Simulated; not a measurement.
# Ti3InC: a line through an energy map, part 2 of 2

How does the energy of Ti3InC (Pm-3m, No. 221; 5 atoms in the cell) vary with engineering shear strain xy, at equal normal strain along x and y = −2.75 %?

DFT PBE, scalar-relativistic, plane waves, PAW. The steps go on from the part before.

## Step 5: The run at (−16.5 %, −2.75 %)

Input file input.yaml:

```yaml
crystal:
  lattice:
    - [4.1294082411, -0.3503096965, 0.0]
    - [-0.3503096965, 4.1294082411, 0.0]
    - [0.0, 0.0, 4.2461781399]
  atoms:
    - { symbol: Ti, position: [0.5, 0.5, 0.0] }
    - { symbol: Ti, position: [0.5, 0.0, 0.5] }
    - { symbol: Ti, position: [0.0, 0.5, 0.5] }
    - { symbol: In, position: [0.0, 0.0, 0.0] }
    - { symbol: C, position: [0.5, 0.5, 0.5] }
basis:
  ecutwfc: 520.0
kpoints:
  mp_grid: { grid: [10, 10, 10] }
hamiltonian:
  xc: pbe
scf:
  occupations: { method: gaussian, width: 0.15 }
output:
  forces: true
  stress: true
  eigenvalues: true
```

On the command line:

```bash
dft run input.yaml --threads 2 --pin off --max-ram 4096MiB --backend cpu --events-out ev --progress --plain --runs-dir out
```

The program printed, cut to the lines that bear on the results:

```text
Warning: RAYON_NUM_THREADS=2 ignored (pool sized by the plan → 2); use --threads N
[...]
Pseudopotentials: kind: paw
Pseudopotential: Ti, paw, valence charge 12, recommended cutoff 420 eV (normal), Ti.paw
Pseudopotential: In, paw, valence charge 13, recommended cutoff 420 eV (normal), In.paw
Pseudopotential: C, paw, valence charge 4, recommended cutoff 420 eV (normal), C.paw
Functional definition: PBE
[...]
Crystal: 5 atoms, lattice volume = 71.885 Å³
Basis set: ecut = 520 eV, 1925 PW (Γ), exchange–correlation on 64×64×64 points (8 copies of the dense FFT grid, shifted against one another)
Bands: 32, of which v1, the nominal top of the filled ones, is band 27 counted from 1 (26 counted from 0)
Symmetry: 8 space group operations
Space group: Cmmm (ITA 65), of the structure as read, at distance tolerance 4.2e-5 Å
k-points: 186 of 1000
[...]
SCF iter   1: F=—  HF=-13349.796966 eV  |F-HF|=—  |Δ(HF+E_count)|=         —  Δρ=7.74e-3  dr2=5.52e-2  ethr=1.77e-3  ⟨swp⟩=4.8  Hψ=23384  notcnv=0
[...]
SCF iter   7: F=-13349.787534 eV  HF=-13349.787534 eV  |F-HF|=8.74e-9  |Δ(HF+E_count)|=   8.32e-9  Δρ=4.19e-6  dr2=1.37e-8  ethr=1.89e-10  ⟨swp⟩=5.3  Hψ=21196  notcnv=0
[...]
SCF converged after 7 iterations
Free energy (F): -13349.787534 eV
[...]
E sigma→0 (E₀):  -13349.769697 eV
Entropy (-TS):   -0.035675 eV (-7.135 meV/atom)
Fermi energy:    14.778074 eV
[...]
--- Forces (eV/Å), atoms counted from 1 ---
  atom   1  Ti     0.00000000     0.00000000     0.00000000
  atom   2  Ti     0.00000000     0.00000000     0.00000000
  atom   3  Ti     0.00000000    -0.00000000     0.00000000
  atom   4  In    -0.00000000     0.00000000     0.00000000
  atom   5  C      0.00000000     0.00000000     0.00000000
[...]
--- Stress (GPa, compression-positive) ---
       17.101027      17.208029       0.000000
       17.208029      17.101027       0.000000
        0.000000       0.000000       4.394196
  P = ⅓ Tr σ = 12.8654 GPa (128.654 kbar)
--- Band table (eV; the first three rows and the last of 186) ---
[...]
```

Run time: 14 s. Hardware: 2 threads of Arm Neoverse V1, shared host; peak memory 0.68 GiB.

Energy on the map's scale: 166 meV/atom.

## Step 6: Grid point (−11.0 %, −2.75 %)

input.yaml, as its differences from that of step 5:

```diff
@@ -2,4 +2,4 @@
   lattice:
-    - [4.1294082411, -0.3503096965, 0.0]
-    - [-0.3503096965, 4.1294082411, 0.0]
+    - [4.1294082411, -0.2335397977, 0.0]
+    - [-0.2335397977, 4.1294082411, 0.0]
     - [0.0, 0.0, 4.2461781399]
```

On the command line:

```bash
dft run input.yaml --threads 2 --pin off --max-ram 4096MiB --backend cpu --events-out ev --progress --plain --runs-dir out
```

The program printed, cut to the lines that bear on the results:

```text
Warning: RAYON_NUM_THREADS=2 ignored (pool sized by the plan → 2); use --threads N
[...]
[... 5 set-up lines as earlier in the session ...]
[...]
Crystal: 5 atoms, lattice volume = 72.174 Å³
Basis set: ecut = 520 eV, 1939 PW (Γ), exchange–correlation on 64×64×64 points (8 copies of the dense FFT grid, shifted against one another)
Bands: 32, of which v1, the nominal top of the filled ones, is band 27 counted from 1 (26 counted from 0)
[... 2 set-up lines as earlier in the session ...]
k-points: 186 of 1000
[...]
SCF iter   1: F=—  HF=-13350.184060 eV  |F-HF|=—  |Δ(HF+E_count)|=         —  Δρ=7.98e-3  dr2=5.98e-2  ethr=1.77e-3  ⟨swp⟩=4.8  Hψ=23467  notcnv=0
[...]
SCF iter   7: F=-13350.172400 eV  HF=-13350.172400 eV  |F-HF|=5.06e-9  |Δ(HF+E_count)|=   1.01e-8  Δρ=3.88e-6  dr2=1.21e-8  ethr=1.89e-10  ⟨swp⟩=5.6  Hψ=20683  notcnv=0
[...]
SCF converged after 7 iterations
Free energy (F): -13350.172400 eV
[...]
E sigma→0 (E₀):  -13350.152812 eV
Entropy (-TS):   -0.039175 eV (-7.835 meV/atom)
Fermi energy:    14.739310 eV
[...]
--- Forces (eV/Å), atoms counted from 1 ---
  atom   1  Ti     0.00000000     0.00000000     0.00000000
  atom   2  Ti    -0.00000000    -0.00000000     0.00000000
  atom   3  Ti     0.00000000     0.00000000     0.00000000
  atom   4  In     0.00000000     0.00000000     0.00000000
  atom   5  C      0.00000000     0.00000000     0.00000000
[...]
--- Stress (GPa, compression-positive) ---
       14.171564      10.915755       0.000000
       10.915755      14.171564       0.000000
        0.000000       0.000000       4.432690
  P = ⅓ Tr σ = 10.9253 GPa (109.253 kbar)
--- Band table (eV; the first three rows and the last of 186) ---
[...]
```

Wall time 14 s (2 threads of Arm Neoverse V1, shared host); peak memory 0.68 GiB.

On the map this point reads 89 meV/atom.

## Step 7: Point (−5.5 %, −2.75 %)

input.yaml, as its differences from that of step 6:

```diff
@@ -2,4 +2,4 @@
   lattice:
-    - [4.1294082411, -0.2335397977, 0.0]
-    - [-0.2335397977, 4.1294082411, 0.0]
+    - [4.1294082411, -0.1167698988, 0.0]
+    - [-0.1167698988, 4.1294082411, 0.0]
     - [0.0, 0.0, 4.2461781399]
```

On the command line:

```bash
dft run input.yaml --threads 2 --pin off --max-ram 4096MiB --backend cpu --events-out ev --progress --plain --runs-dir out
```

The program printed, cut to the lines that bear on the results:

```text
Warning: RAYON_NUM_THREADS=2 ignored (pool sized by the plan → 2); use --threads N
[...]
[... 5 set-up lines as earlier in the session ...]
[...]
Crystal: 5 atoms, lattice volume = 72.348 Å³
Basis set: ecut = 520 eV, 1947 PW (Γ), exchange–correlation on 64×64×64 points (8 copies of the dense FFT grid, shifted against one another)
Bands: 32, of which v1, the nominal top of the filled ones, is band 27 counted from 1 (26 counted from 0)
[... 2 set-up lines as earlier in the session ...]
k-points: 186 of 1000
[...]
SCF iter   1: F=—  HF=-13350.408458 eV  |F-HF|=—  |Δ(HF+E_count)|=         —  Δρ=7.25e-3  dr2=5.08e-2  ethr=1.77e-3  ⟨swp⟩=4.8  Hψ=23442  notcnv=0
[...]
SCF iter   6: F=-13350.396865 eV  HF=-13350.396865 eV  |F-HF|=3.78e-8  |Δ(HF+E_count)|=   1.14e-7  Δρ=1.09e-5  dr2=9.13e-8  ethr=1.89e-10  ⟨swp⟩=4.6  Hψ=26176  notcnv=0
[...]
SCF converged after 6 iterations
Free energy (F): -13350.396865 eV
[...]
E sigma→0 (E₀):  -13350.377081 eV
Entropy (-TS):   -0.039568 eV (-7.914 meV/atom)
Fermi energy:    14.740010 eV
[...]
--- Forces (eV/Å), atoms counted from 1 ---
  atom   1  Ti     0.00000000    -0.00000000     0.00000000
  atom   2  Ti     0.00000000     0.00000000     0.00000000
  atom   3  Ti     0.00000000     0.00000000     0.00000000
  atom   4  In    -0.00000000     0.00000000     0.00000000
  atom   5  C      0.00000000     0.00000000     0.00000000
[...]
--- Stress (GPa, compression-positive) ---
       12.337559       5.574311       0.000000
        5.574311      12.337559       0.000000
        0.000000       0.000000       4.639148
  P = ⅓ Tr σ = 9.7714 GPa (97.714 kbar)
--- Band table (eV; the first three rows and the last of 186) ---
[...]
```

Run time: 14 s. Hardware: 2 threads of Arm Neoverse V1, shared host; peak memory 0.68 GiB.

That is 44 meV/atom from the zero.

## Step 8: Grid point (0.0 %, −2.75 %)

input.yaml, as its differences from that of step 7:

```diff
@@ -2,4 +2,4 @@
   lattice:
-    - [4.1294082411, -0.1167698988, 0.0]
-    - [-0.1167698988, 4.1294082411, 0.0]
+    - [4.1294082411, 0.0, 0.0]
+    - [0.0, 4.1294082411, 0.0]
     - [0.0, 0.0, 4.2461781399]
```

On the command line:

```bash
dft run input.yaml --threads 2 --pin off --max-ram 4096MiB --backend cpu --events-out ev --progress --plain --runs-dir out
```

The program printed, cut to the lines that bear on the results:

```text
Warning: RAYON_NUM_THREADS=2 ignored (pool sized by the plan → 2); use --threads N
[...]
[... 5 set-up lines as earlier in the session ...]
[...]
Crystal: 5 atoms, lattice volume = 72.406 Å³
Basis set: ecut = 520 eV, 1935 PW (Γ), exchange–correlation on 64×64×64 points (8 copies of the dense FFT grid, shifted against one another)
Bands: 32, of which v1, the nominal top of the filled ones, is band 27 counted from 1 (26 counted from 0)
Symmetry: 16 space group operations
Space group: P4/mmm (ITA 123), of the structure as read, at distance tolerance 4.2e-5 Å
k-points: 126 of 1000
[...]
SCF iter   1: F=—  HF=-13350.485034 eV  |F-HF|=—  |Δ(HF+E_count)|=         —  Δρ=7.15e-3  dr2=5.15e-2  ethr=1.77e-3  ⟨swp⟩=4.8  Hψ=15860  notcnv=0
[...]
SCF iter   6: F=-13350.473244 eV  HF=-13350.473244 eV  |F-HF|=1.48e-8  |Δ(HF+E_count)|=   1.36e-7  Δρ=8.98e-6  dr2=5.70e-8  ethr=1.89e-10  ⟨swp⟩=4.5  Hψ=16736  notcnv=0
[...]
SCF converged after 6 iterations
Free energy (F): -13350.473244 eV
[...]
E sigma→0 (E₀):  -13350.454269 eV
Entropy (-TS):   -0.037950 eV (-7.590 meV/atom)
Fermi energy:    14.741488 eV
[...]
--- Forces (eV/Å), atoms counted from 1 ---
  atom   1  Ti     0.00000000    -0.00000000     0.00000000
  atom   2  Ti     0.00000000     0.00000000     0.00000000
  atom   3  Ti     0.00000000    -0.00000000     0.00000000
  atom   4  In    -0.00000000    -0.00000000     0.00000000
  atom   5  C      0.00000000    -0.00000000     0.00000000
[...]
--- Stress (GPa, compression-positive) ---
       11.716025       0.000000       0.000000
        0.000000      11.716025       0.000000
        0.000000       0.000000       4.733143
  P = ⅓ Tr σ = 9.3884 GPa (93.884 kbar)
--- Band table (eV; the first three rows and the last of 126) ---
[...]
```

Run time: 9.4 s. Hardware: 2 threads of Arm Neoverse V1, shared host; peak memory 0.58 GiB.

On the map this point reads 29 meV/atom.

## Step 9: The line in numbers

This closing draws on all 2 parts.

| engineering shear strain xy (%) | step | energy (meV/atom) | slope (meV/atom per %) | pressure (GPa) |
| --- | --- | --- | --- | --- |
| −22.0 | 3 | 282 | −25.1 | 15.7 |
| −16.5 | 5 | 166 | −17.3 | 12.9 |
| −11.0 | 6 | 89 | −10.9 | 10.9 |
| −5.5 | 7 | 44 | −5.5 | 9.8 |
| 0.0 | 8 | 29 | 0.0 | 9.4 |
| 5.5 | – | 44 | 5.5 | 9.8 |
| 11.0 | – | 89 | 10.9 | 10.9 |
| 16.5 | – | 166 | 17.3 | 12.9 |
| 22.0 | – | 282 | 25.1 | 15.7 |

Energies count from the relaxed crystal. Rows without a step come from runs not printed here or follow by symmetry. Slopes come from the forces (and the stress, where the cell changes), not from differences of energies.

```csv
run,outcome
"step 4, run with ecutwfc 18.4 Ry, occupations.method cold, preconditioner kerker_dos (against step 3)",+887.8 meV/atom; the pressure goes from 15.7 to 14.0 GPa
```

The lowest point of the line is at 0.0 %, 29 meV/atom from the zero. A fit to energies and slopes at the lowest point and its two neighbours puts the minimum at 0.00 %, with a curvature of about 1 meV/atom per %². Divided by the reference volume, that is a stiffness of about 110 GPa for this pattern of strain. The highest point computed, at −22.0 %, lies 253 meV/atom above the lowest. This is one cut through a surface in two coordinates; the map's lowest point lies off it.
